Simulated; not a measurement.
# SiGeNH (singlet): correlated methods under varied settings, part 2 of 2

Gaussian basis; the settings change from run to run. Earlier steps stand in the parts before.

## Step 6: BCCD on UHF/cc-pVDZ

Contents of in.yaml:

```yaml
crystal:
  periodic: [false, false, false]
  atoms:
    - {symbol: Ge, position_ang: [0.000000, -0.042164, 1.069525]}
    - {symbol: Si, position_ang: [0.000000, 0.088185, -1.349461]}
    - {symbol: N, position_ang: [0.000000, -0.069735, -2.915733]}
    - {symbol: H, position_ang: [0.000000, 1.550544, 1.041546]}
basis:
  gaussian: {orbitals: cc-pVDZ}
magnetization: {spin_polarized: true, initial_magnetization: 0}
correlation: {method: bccd, electrons: outside_noble_gas, diis_vectors: 1}
scf: {lower_state_search: off}
```

On the command line:

```sh
$ dft run in.yaml --threads 1 --pin off --events-out ev --progress --plain --max-ram 2393MiB
```

Output:

```text
Functional definition: HF
  name "HF"
  cite "Fock, Z. Phys. 61, 126 (1930) doi:10.1007/BF01340294"
  parent pbe
  exchange = exact_x
  correlation = 0
these checks for a lower state are left out or cut short: stability, starts, cluster_reference, orbital_swaps, neighbouring_geometries, increment
693 factors; integrals over basis functions are off by at most 1.1e-3 eV
mean field evaluation 1: about -65818.6615 eV, gradient 3.9e1 eV
mean field evaluation 2: about -65818.6662 eV, gradient 3.9e1 eV
mean field evaluation 4: about -65827.4582 eV, gradient 5.4e0 eV
mean field evaluation 8: about -65827.9593 eV, gradient 2.8e-1 eV
mean field -65827.96860482 eV, -2419.1332264275 hartree, gradient 3.5e-6 eV, S^2 0.000000; 0 other end points of the search recorded, 0 dependent functions left out
20 core orbitals not correlated: weight in the atoms' cores, before any rotation towards them, 1.000 or more for the frozen orbitals, at most 0.000 for the correlated occupied ones
reference -65827.96860482 eV, -2419.1332264275 hartree; 7, 7 occupied and 37, 37 virtual orbitals, 693 factors
second order -9.89919771 eV of doubles, -0.00000000 eV of singles
cycle   1  -9.27602195 eV  change    6.2e-1 eV  update   2.1e-1
cycle   2  -9.94371704 eV  change   -6.7e-1 eV  update   1.3e-1
cycle   3  -10.14708952 eV  change   -2.0e-1 eV  update   6.6e-2
cycle   4  -10.09786918 eV  change    4.9e-2 eV  update   2.6e-2
cycle   5  -10.17926806 eV  change   -8.1e-2 eV  update   1.4e-2
cycle   6  -10.15905880 eV  change    2.0e-2 eV  update   1.0e-2
cycle   7  -10.17676345 eV  change   -1.8e-2 eV  update   6.3e-3
cycle   8  -10.17059223 eV  change    6.2e-3 eV  update   4.9e-3
cycle   9  -10.17540501 eV  change   -4.8e-3 eV  update   3.8e-3
cycle  10  -10.17571300 eV  change   -3.1e-4 eV  update   2.5e-3
cycle  11  -10.17691912 eV  change   -1.2e-3 eV  update   2.0e-3
cycle  12  -10.17682068 eV  change    9.8e-5 eV  update   1.4e-3
cycle  13  -10.17743415 eV  change   -6.1e-4 eV  update   1.3e-3
cycle  14  -10.17736799 eV  change    6.6e-5 eV  update   9.0e-4
cycle  15  -10.17774193 eV  change   -3.7e-4 eV  update   8.1e-4
cycle  16  -10.17761663 eV  change    1.3e-4 eV  update   5.8e-4
cycle  17  -10.17781581 eV  change   -2.0e-4 eV  update   5.5e-4
cycle  18  -10.17775485 eV  change    6.1e-5 eV  update   3.9e-4
cycle  19  -10.17790503 eV  change   -1.5e-4 eV  update   3.7e-4
cycle  20  -10.17783363 eV  change    7.1e-5 eV  update   2.6e-4
cycle  21  -10.17791146 eV  change   -7.8e-5 eV  update   2.5e-4
cycle  22  -10.17787726 eV  change    3.4e-5 eV  update   1.8e-4
cycle  23  -10.17794667 eV  change   -6.9e-5 eV  update   1.7e-4
cycle  24  -10.17790930 eV  change    3.7e-5 eV  update   1.2e-4
cycle  25  -10.17794205 eV  change   -3.3e-5 eV  update   1.1e-4
cycle  26  -10.17792483 eV  change    1.7e-5 eV  update   8.3e-5
cycle  27  -10.17795878 eV  change   -3.4e-5 eV  update   8.0e-5
cycle  28  -10.17794003 eV  change    1.9e-5 eV  update   5.6e-5
cycle  29  -10.17795402 eV  change   -1.4e-5 eV  update   5.3e-5
cycle  30  -10.17794655 eV  change    7.5e-6 eV  update   3.9e-5
cycle  31  -10.17796307 eV  change   -1.7e-5 eV  update   3.7e-5
cycle  32  -10.17795348 eV  change    9.6e-6 eV  update   2.6e-5
cycle  33  -10.17795954 eV  change   -6.1e-6 eV  update   2.4e-5
cycle  34  -10.17795609 eV  change    3.5e-6 eV  update   1.8e-5
cycle  35  -10.17796470 eV  change   -8.6e-6 eV  update   1.7e-5
Total energy: -65838.14656952 eV, -2419.5072597313 hartree
Checks for a lower state left out: stability, starts, cluster_reference, orbital_swaps, neighbouring_geometries, increment
```

Run time: 2.9 s. Hardware: 1 thread of Arm Neoverse V2, shared host.

From the report: ⟨S²⟩ of the determinant 0.000 (pure singlet: 0.00); correlation -10.1780 eV; largest double amplitude 0.09.

## Step 7: BCCD(T) on UHF/STO-3G

in.yaml, as its differences from that of step 6:

```diff
@@ -8,5 +8,6 @@
 basis:
-  gaussian: {orbitals: cc-pVDZ}
+  gaussian: {orbitals: STO-3G, fitting: {mean_field: def2-universal-jkfit}}
 magnetization: {spin_polarized: true, initial_magnetization: 0}
-correlation: {method: bccd, electrons: outside_noble_gas, diis_vectors: 1}
-scf: {lower_state_search: off}
+hamiltonian: {pseudopotentials: {relativity: none}}
+correlation: {method: bccd_t, electrons: outside_noble_gas, diis_vectors: 1}
+accuracy: high
```

Same command.

Output:

```text
Functional definition: HF
  name "HF"
  cite "Fock, Z. Phys. 61, 126 (1930) doi:10.1007/BF01340294"
  parent pbe
  exchange = exact_x
  correlation = 0
489 factors; integrals over basis functions are off by at most 1.6e-2 eV
mean field evaluation 1: about -65063.9668 eV, gradient 3.6e1 eV
mean field evaluation 2: about -65025.1746 eV, gradient 8.4e1 eV
mean field evaluation 4: about -65074.8532 eV, gradient 2.1e0 eV
mean field evaluation 8: about -65074.9349 eV, gradient 2.0e-2 eV
mean field evaluation 16: about -65074.9349 eV, gradient 6.9e-5 eV
mean field evaluation 32: about -65076.3634 eV, gradient 9.4e-2 eV
mean field evaluation 64: about -65076.3636 eV, gradient 2.0e-1 eV
mean field evaluation 96: about -65074.4780 eV, gradient 3.9e0 eV
mean field evaluation 128: about -65076.0395 eV, gradient 1.6e0 eV
mean field evaluation 160: about -65075.0870 eV, gradient 2.7e-8 eV
mean field evaluation 192: about -65075.4197 eV, gradient 5.4e-2 eV
mean field evaluation 224: about -65072.7439 eV, gradient 7.5e0 eV
mean field evaluation 256: about -65073.6762 eV, gradient 1.1e1 eV
mean field evaluation 288: about -65074.6820 eV, gradient 5.7e-1 eV
mean field evaluation 320: about -65075.1361 eV, gradient 5.2e-1 eV
mean field evaluation 352: about -65075.2352 eV, gradient 1.5e0 eV
mean field evaluation 384: about -65074.9556 eV, gradient 2.5e0 eV
mean field evaluation 416: about -65072.6601 eV, gradient 7.0e-1 eV
mean field evaluation 448: about -65074.4273 eV, gradient 1.2e-2 eV
mean field evaluation 480: about -65075.2596 eV, gradient 1.3e0 eV
mean field evaluation 512: about -65071.6812 eV, gradient 3.5e-1 eV
mean field evaluation 544: about -65071.9449 eV, gradient 1.2e-2 eV
mean field evaluation 576: about -65071.5728 eV, gradient 5.6e0 eV
mean field evaluation 608: about -65071.7009 eV, gradient 1.7e-2 eV
mean field evaluation 640: about -65070.8382 eV, gradient 9.7e0 eV
mean field evaluation 672: about -65072.7903 eV, gradient 5.4e-4 eV
mean field evaluation 704: about -65071.0399 eV, gradient 5.0e-1 eV
mean field evaluation 736: about -65074.7501 eV, gradient 1.8e-1 eV
mean field evaluation 768: about -65074.0304 eV, gradient 1.6e-1 eV
mean field evaluation 800: about -65075.2100 eV, gradient 1.5e0 eV
mean field evaluation 832: about -65071.1803 eV, gradient 8.4e-1 eV
mean field evaluation 864: about -65070.4763 eV, gradient 4.7e-1 eV
mean field evaluation 896: about -65076.3637 eV, gradient 9.0e-3 eV
mean field evaluation 928: about -65074.3073 eV, gradient 3.0e0 eV
mean field evaluation 960: about -65075.0870 eV, gradient 5.3e-4 eV
mean field evaluation 992: about -65075.1994 eV, gradient 8.6e-1 eV
mean field evaluation 1024: about -65075.2828 eV, gradient 5.8e-1 eV
mean field evaluation 1056: about -65075.3672 eV, gradient 5.9e-1 eV
mean field evaluation 1088: about -65075.3320 eV, gradient 4.3e-1 eV
mean field -65076.36804076 eV, -2391.5124151516 hartree, gradient 2.8e-8 eV, S^2 1.349920; 23 other end points of the search recorded, 0 dependent functions left out
determinant -65076.36804076 eV, -2391.5124151516 hartree, with singles and doubles -65081.00237140 eV, -2391.6827236611 hartree
determinant -65075.41999099 eV, -2391.4775749648 hartree, with singles and doubles -65081.10940716 eV, -2391.6866571527 hartree
determinant -65075.08695430 eV, -2391.4653360922 hartree, with singles and doubles -65079.15027216 eV, -2391.6146602695 hartree
determinant -65074.76717052 eV, -2391.4535842550 hartree, with singles and doubles -65078.89590363 eV, -2391.6053123985 hartree
determinant -65074.67041161 eV, -2391.4500284308 hartree, with singles and doubles -65078.85903177 eV, -2391.6039573827 hartree
determinant -65074.42727096 eV, -2391.4410931767 hartree, with singles and doubles -65079.28557782 eV, -2391.6196326607 hartree
determinant -65071.70093993 eV, -2391.3409023593 hartree, with singles and doubles -65073.90649629 eV, -2391.4219550605 hartree
determinant -65076.36804076 eV, -2391.5124151516 hartree, with singles and doubles -65081.17977284 eV, -2391.6892430439 hartree
determinant -65075.41999099 eV, -2391.4775749648 hartree, with singles and doubles -65081.26122251 eV, -2391.6922362641 hartree
20 core orbitals not correlated, not the lowest: weight in the atoms' cores, before any rotation towards them, 0.721 or more for the frozen orbitals, at most 0.530 for the correlated occupied ones
reference -65076.36804076 eV, -2391.5124151516 hartree; 7, 7 occupied and 6, 6 virtual orbitals, 489 factors
second order -2.37434945 eV of doubles, -0.00000000 eV of singles
cycle   1  -4.72574184 eV  change    8.6e-2 eV  update   1.7e-1
cycle   2  -4.93220595 eV  change   -2.1e-1 eV  update   6.9e-2
cycle   3  -4.84895947 eV  change    8.3e-2 eV  update   3.9e-2
cycle   4  -4.81804055 eV  change    3.1e-2 eV  update   2.7e-2
cycle   5  -4.73003492 eV  change    8.8e-2 eV  update   2.2e-2
cycle   6  -4.73590191 eV  change   -5.9e-3 eV  update   1.5e-2
cycle   7  -4.72401475 eV  change    1.2e-2 eV  update   1.2e-2
cycle   8  -4.72804181 eV  change   -4.0e-3 eV  update   1.1e-2
cycle   9  -4.72100208 eV  change    7.0e-3 eV  update   9.5e-3
cycle  10  -4.72684091 eV  change   -5.8e-3 eV  update   8.2e-3
cycle  11  -4.71597239 eV  change    1.1e-2 eV  update   6.2e-3
cycle  12  -4.71960502 eV  change   -3.6e-3 eV  update   5.6e-3
cycle  13  -4.71692548 eV  change    2.7e-3 eV  update   5.0e-3
cycle  14  -4.71761098 eV  change   -6.9e-4 eV  update   4.6e-3
cycle  15  -4.71129910 eV  change    6.3e-3 eV  update   3.8e-3
cycle  16  -4.71395250 eV  change   -2.7e-3 eV  update   3.2e-3
cycle  17  -4.71212692 eV  change    1.8e-3 eV  update   2.9e-3
cycle  18  -4.71211765 eV  change    9.3e-6 eV  update   2.7e-3
cycle  19  -4.70898363 eV  change    3.1e-3 eV  update   2.4e-3
cycle  20  -4.70993132 eV  change   -9.5e-4 eV  update   2.0e-3
cycle  21  -4.70859631 eV  change    1.3e-3 eV  update   1.7e-3
cycle  22  -4.70861120 eV  change   -1.5e-5 eV  update   1.6e-3
cycle  23  -4.70740726 eV  change    1.2e-3 eV  update   1.5e-3
cycle  24  -4.70722784 eV  change    1.8e-4 eV  update   1.3e-3
cycle  25  -4.70635703 eV  change    8.7e-4 eV  update   1.1e-3
cycle  26  -4.70642249 eV  change   -6.5e-5 eV  update   1.0e-3
cycle  27  -4.70598263 eV  change    4.4e-4 eV  update   9.4e-4
cycle  28  -4.70557412 eV  change    4.1e-4 eV  update   8.7e-4
cycle  29  -4.70514488 eV  change    4.3e-4 eV  update   7.3e-4
cycle  30  -4.70512318 eV  change    2.2e-5 eV  update   6.7e-4
cycle  31  -4.70484648 eV  change    2.8e-4 eV  update   6.2e-4
cycle  32  -4.70457304 eV  change    2.7e-4 eV  update   5.7e-4
cycle  33  -4.70423337 eV  change    3.4e-4 eV  update   4.9e-4
cycle  34  -4.70423935 eV  change   -6.0e-6 eV  update   4.4e-4
cycle  35  -4.70409857 eV  change    1.4e-4 eV  update   4.0e-4
cycle  36  -4.70393441 eV  change    1.6e-4 eV  update   3.8e-4
cycle  37  -4.70366262 eV  change    2.7e-4 eV  update   3.3e-4
cycle  38  -4.70365527 eV  change    7.4e-6 eV  update   2.9e-4
cycle  39  -4.70356808 eV  change    8.7e-5 eV  update   2.6e-4
cycle  40  -4.70349477 eV  change    7.3e-5 eV  update   2.5e-4
cycle  41  -4.70331304 eV  change    1.8e-4 eV  update   2.2e-4
cycle  42  -4.70326928 eV  change    4.4e-5 eV  update   2.0e-4
cycle  43  -4.70321363 eV  change    5.6e-5 eV  update   1.7e-4
cycle  44  -4.70317981 eV  change    3.4e-5 eV  update   1.6e-4
cycle  45  -4.70308445 eV  change    9.5e-5 eV  update   1.5e-4
cycle  46  -4.70302032 eV  change    6.4e-5 eV  update   1.3e-4
cycle  47  -4.70297754 eV  change    4.3e-5 eV  update   1.2e-4
cycle  48  -4.70296125 eV  change    1.6e-5 eV  update   1.1e-4
cycle  49  -4.70291840 eV  change    4.3e-5 eV  update   9.9e-5
cycle  50  -4.70286417 eV  change    5.4e-5 eV  update   9.1e-5
cycle  51  -4.70282189 eV  change    4.2e-5 eV  update   7.8e-5
cycle  52  -4.70281606 eV  change    5.8e-6 eV  update   7.1e-5
cycle  53  -4.70279464 eV  change    2.1e-5 eV  update   6.5e-5
cycle  54  -4.70276374 eV  change    3.1e-5 eV  update   6.0e-5
cycle  55  -4.70272428 eV  change    3.9e-5 eV  update   5.3e-5
cycle  56  -4.70272080 eV  change    3.5e-6 eV  update   4.7e-5
cycle  57  -4.70270767 eV  change    1.3e-5 eV  update   4.3e-5
cycle  58  -4.70269408 eV  change    1.4e-5 eV  update   4.0e-5
cycle  59  -4.70266519 eV  change    2.9e-5 eV  update   3.6e-5
cycle  60  -4.70265809 eV  change    7.1e-6 eV  update   3.2e-5
cycle  61  -4.70264972 eV  change    8.4e-6 eV  update   2.8e-5
cycle  62  -4.70264367 eV  change    6.1e-6 eV  update   2.6e-5
cycle  63  -4.70262762 eV  change    1.6e-5 eV  update   2.4e-5
cycle  64  -4.70261756 eV  change    1.0e-5 eV  update   2.2e-5
cycle  65  -4.70261128 eV  change    6.3e-6 eV  update   1.9e-5
cycle  66  -4.70260831 eV  change    3.0e-6 eV  update   1.7e-5
cycle  67  -4.70260098 eV  change    7.3e-6 eV  update   1.6e-5
cycle  68  -4.70259211 eV  change    8.9e-6 eV  update   1.5e-5
cycle  69  -4.70258586 eV  change    6.3e-6 eV  update   1.3e-5
cycle  70  -4.70258472 eV  change    1.1e-6 eV  update   1.1e-5
cycle  71  -4.70258117 eV  change    3.5e-6 eV  update   1.0e-5
cycle  72  -4.70257588 eV  change    5.3e-6 eV  update   9.8e-6
cycle  73  -4.70256980 eV  change    6.1e-6 eV  update   8.5e-6
cycle  74  -4.70256926 eV  change    5.4e-7 eV  update   7.6e-6
cycle  75  -4.70256713 eV  change    2.1e-6 eV  update   6.9e-6
cycle  76  -4.70256475 eV  change    2.4e-6 eV  update   6.4e-6
cycle  77  -4.70256008 eV  change    4.7e-6 eV  update   5.8e-6
cycle  78  -4.70255910 eV  change    9.8e-7 eV  update   5.1e-6
cycle  79  -4.70255774 eV  change    1.4e-6 eV  update   4.6e-6
cycle  80  -4.70255671 eV  change    1.0e-6 eV  update   4.2e-6
cycle  81  -4.70255399 eV  change    2.7e-6 eV  update   3.9e-6
cycle  82  -4.70255249 eV  change    1.5e-6 eV  update   3.5e-6
cycle  83  -4.70255152 eV  change    9.7e-7 eV  update   3.0e-6
cycle  84  -4.70255101 eV  change    5.1e-7 eV  update   2.8e-6
cycle  85  -4.70254975 eV  change    1.3e-6 eV  update   2.6e-6
cycle  86  -4.70254834 eV  change    1.4e-6 eV  update   2.4e-6
cycle  87  -4.70254740 eV  change    9.4e-7 eV  update   2.0e-6
cycle  88  -4.70254719 eV  change    2.1e-7 eV  update   1.8e-6
cycle  89  -4.70254660 eV  change    5.9e-7 eV  update   1.7e-6
cycle  90  -4.70254571 eV  change    8.9e-7 eV  update   1.6e-6
cycle  91  -4.70254477 eV  change    9.4e-7 eV  update   1.4e-6
cycle  92  -4.70254469 eV  change    8.3e-8 eV  update   1.2e-6
cycle  93  -4.70254434 eV  change    3.5e-7 eV  update   1.1e-6
cycle  94  -4.70254392 eV  change    4.1e-7 eV  update   1.0e-6
cycle  95  -4.70254317 eV  change    7.5e-7 eV  update   9.4e-7
cycle  96  -4.70254304 eV  change    1.3e-7 eV  update   8.2e-7
cycle  97  -4.70254282 eV  change    2.2e-7 eV  update   7.4e-7
cycle  98  -4.70254264 eV  change    1.8e-7 eV  update   6.8e-7
cycle  99  -4.70254218 eV  change    4.6e-7 eV  update   6.3e-7
cycle 100  -4.70254196 eV  change    2.2e-7 eV  update   5.6e-7
cycle 101  -4.70254181 eV  change    1.5e-7 eV  update   4.9e-7
cycle 102  -4.70254173 eV  change    8.6e-8 eV  update   4.5e-7
cycle 103  -4.70254151 eV  change    2.2e-7 eV  update   4.2e-7
cycle 104  -4.70254129 eV  change    2.2e-7 eV  update   3.8e-7
cycle 105  -4.70254114 eV  change    1.4e-7 eV  update   3.3e-7
cycle 106  -4.70254111 eV  change    3.7e-8 eV  update   3.0e-7
cycle 107  -4.70254101 eV  change    1.0e-7 eV  update   2.7e-7
cycle 108  -4.70254086 eV  change    1.5e-7 eV  update   2.6e-7
cycle 109  -4.70254071 eV  change    1.4e-7 eV  update   2.2e-7
cycle 110  -4.70254070 eV  change    1.3e-8 eV  update   2.0e-7
cycle 111  -4.70254064 eV  change    5.7e-8 eV  update   1.8e-7
cycle 112  -4.70254057 eV  change    7.2e-8 eV  update   1.7e-7
cycle 113  -4.70254045 eV  change    1.2e-7 eV  update   1.5e-7
cycle 114  -4.70254043 eV  change    1.8e-8 eV  update   1.3e-7
cycle 115  -4.70254040 eV  change    3.6e-8 eV  update   1.2e-7
cycle 116  -4.70254037 eV  change    3.1e-8 eV  update   1.1e-7
cycle 117  -4.70254029 eV  change    7.6e-8 eV  update   1.0e-7
cycle 118  -4.70254026 eV  change    3.2e-8 eV  update   9.0e-8
cycle 119  -4.70254024 eV  change    2.4e-8 eV  update   7.9e-8
cycle 120  -4.70254022 eV  change    1.5e-8 eV  update   7.3e-8
cycle 121  -4.70254018 eV  change    3.8e-8 eV  update   6.8e-8
cycle 122  -4.70254015 eV  change    3.5e-8 eV  update   6.1e-8
cycle 123  -4.70254013 eV  change    2.1e-8 eV  update   5.3e-8
cycle 124  -4.70254012 eV  change    6.6e-9 eV  update   4.9e-8
cycle 125  -4.70254010 eV  change    1.7e-8 eV  update   4.5e-8
cycle 126  -4.70254008 eV  change    2.5e-8 eV  update   4.1e-8
cycle 127  -4.70254006 eV  change    2.2e-8 eV  update   3.6e-8
cycle 128  -4.70254005 eV  change    2.3e-9 eV  update   3.2e-8
cycle 129  -4.70254005 eV  change    9.3e-9 eV  update   2.9e-8
cycle 130  -4.70254003 eV  change    1.2e-8 eV  update   2.7e-8
cycle 131  -4.70254001 eV  change    1.9e-8 eV  update   2.4e-8
cycle 132  -4.70254001 eV  change    2.4e-9 eV  update   2.1e-8
cycle 133  -4.70254001 eV  change    5.9e-9 eV  update   1.9e-8
cycle 134  -4.70254000 eV  change    5.3e-9 eV  update   1.8e-8
cycle 135  -4.70253999 eV  change    1.3e-8 eV  update   1.7e-8
cycle 136  -4.70253998 eV  change    4.5e-9 eV  update   1.4e-8
cycle 137  -4.70253998 eV  change    3.8e-9 eV  update   1.3e-8
cycle 138  -4.70253998 eV  change    2.5e-9 eV  update   1.2e-8
cycle 139  -4.70253997 eV  change    6.5e-9 eV  update   1.1e-8
cycle 140  -4.70253996 eV  change    5.3e-9 eV  update   9.9e-9
cycle 141  -4.70253996 eV  change    3.2e-9 eV  update   8.5e-9
cycle 142  -4.70253996 eV  change    1.2e-9 eV  update   7.9e-9
cycle 143  -4.70253996 eV  change    2.9e-9 eV  update   7.2e-9
cycle 144  -4.70253995 eV  change    4.0e-9 eV  update   6.7e-9
cycle 145  -4.70253995 eV  change    3.3e-9 eV  update   5.7e-9
cycle 146  -4.70253995 eV  change   4.0e-10 eV  update   5.2e-9
cycle 147  -4.70253995 eV  change    1.5e-9 eV  update   4.7e-9
cycle 148  -4.70253995 eV  change    2.1e-9 eV  update   4.4e-9
cycle 149  -4.70253994 eV  change    3.0e-9 eV  update   3.9e-9
cycle 150  -4.70253994 eV  change   3.2e-10 eV  update   3.4e-9
cycle 151  -4.70253994 eV  change   9.5e-10 eV  update   3.1e-9
cycle 152  -4.70253994 eV  change   9.2e-10 eV  update   2.9e-9
cycle 153  -4.70253994 eV  change    2.1e-9 eV  update   2.7e-9
cycle 154  -4.70253994 eV  change   6.4e-10 eV  update   2.3e-9
cycle 155  -4.70253994 eV  change   6.2e-10 eV  update   2.1e-9
cycle 156  -4.70253994 eV  change   4.2e-10 eV  update   1.9e-9
cycle 157  -4.70253994 eV  change    1.1e-9 eV  update   1.8e-9
cycle 158  -4.70253994 eV  change   8.1e-10 eV  update   1.6e-9
cycle 159  -4.70253993 eV  change   4.9e-10 eV  update   1.4e-9
cycle 160  -4.70253993 eV  change   2.0e-10 eV  update   1.3e-9
cycle 161  -4.70253993 eV  change   5.0e-10 eV  update   1.2e-9
cycle 162  -4.70253993 eV  change   6.6e-10 eV  update   1.1e-9
cycle 163  -4.70253993 eV  change   5.0e-10 eV  update  9.3e-10
cycle 164  -4.70253993 eV  change   7.3e-11 eV  update  8.4e-10
cycle 165  -4.70253993 eV  change   2.5e-10 eV  update  7.7e-10
cycle 166  -4.70253993 eV  change   3.7e-10 eV  update  7.2e-10
cycle 167  -4.70253993 eV  change   4.7e-10 eV  update  6.3e-10
cycle 168  -4.70253993 eV  change   4.5e-11 eV  update  5.6e-10
cycle 169  -4.70253993 eV  change   1.6e-10 eV  update  5.1e-10
cycle 170  -4.70253993 eV  change   1.6e-10 eV  update  4.7e-10
cycle 171  -4.70253993 eV  change   3.4e-10 eV  update  4.3e-10
cycle 172  -4.70253993 eV  change   8.8e-11 eV  update  3.8e-10
cycle 173  -4.70253993 eV  change   9.9e-11 eV  update  3.4e-10
cycle 174  -4.70253993 eV  change   7.1e-11 eV  update  3.1e-10
cycle 175  -4.70253993 eV  change   1.9e-10 eV  update  2.9e-10
cycle 176  -4.70253993 eV  change   1.2e-10 eV  update  2.6e-10
cycle 177  -4.70253993 eV  change   7.6e-11 eV  update  2.2e-10
cycle 178  -4.70253993 eV  change   3.5e-11 eV  update  2.1e-10
cycle 179  -4.70253993 eV  change   8.6e-11 eV  update  1.9e-10
cycle 180  -4.70253993 eV  change   1.1e-10 eV  update  1.7e-10
cycle 181  -4.70253993 eV  change   7.6e-11 eV  update  1.5e-10
perturbative correction -0.27301951 eV, -0.0100332819 hartree
WARN: the results are in doubt because among natural orbitals full CI differs from the method by -0.104 eV
Total energy: -65081.34360020 eV, -2391.6952635884 hartree
In doubt: among natural orbitals full CI differs from the method by -0.104 eV
```

Run time: 19 s. Hardware: 1 thread of Arm Neoverse V2, shared host.

From the report: ⟨S²⟩ of the determinant 1.350 (pure singlet: 0.00); correlation -4.9756 eV; largest double amplitude 0.15. The determinant is far from a pure spin state, so its energy mixes those of several spin states (harmless only where they are near-degenerate, as at dissociation). Mind the lines of doubt at the end of the log.

## Step 8: All runs side by side

 † marks a result that the program doubts.

```csv
level,correlated,functions,energy (eV),time
CISD/cc-pVDZ (beside a point charge),outside noble gas,64,-65836.3381,3.1 s
"CASSCF(6,6)/6-31G",,53,-65821.4743,3.9 s
"MRCISD+Q(relaxed)(6,5)/STO-3G (mean of several states)",outside noble gas,33,-65079.4692,3.4 s
MP2 on UHF/cc-pVDZ,valence,64,-65836.8067,13 s
BCCD on UHF/cc-pVDZ,outside noble gas,64,-65838.1466,2.9 s
BCCD(T) on UHF/STO-3G †,outside noble gas,33,-65081.3436,19 s
```

## Step 9: What came out

What follows sums up all 2 parts.

| quantity | value |
| --- | --- |
| runs | 6 |
| quickest | BCCD on UHF/cc-pVDZ, 2.9 s |
| slowest | BCCD(T) on UHF/STO-3G †, 19 s |

What this shows: Total energies in different bases, with other cores or another treatment of relativity can't be set against each other. BCCD(T) on UHF/STO-3G † took 7 times as long as BCCD on UHF/cc-pVDZ; the jobs differ in more than the method.
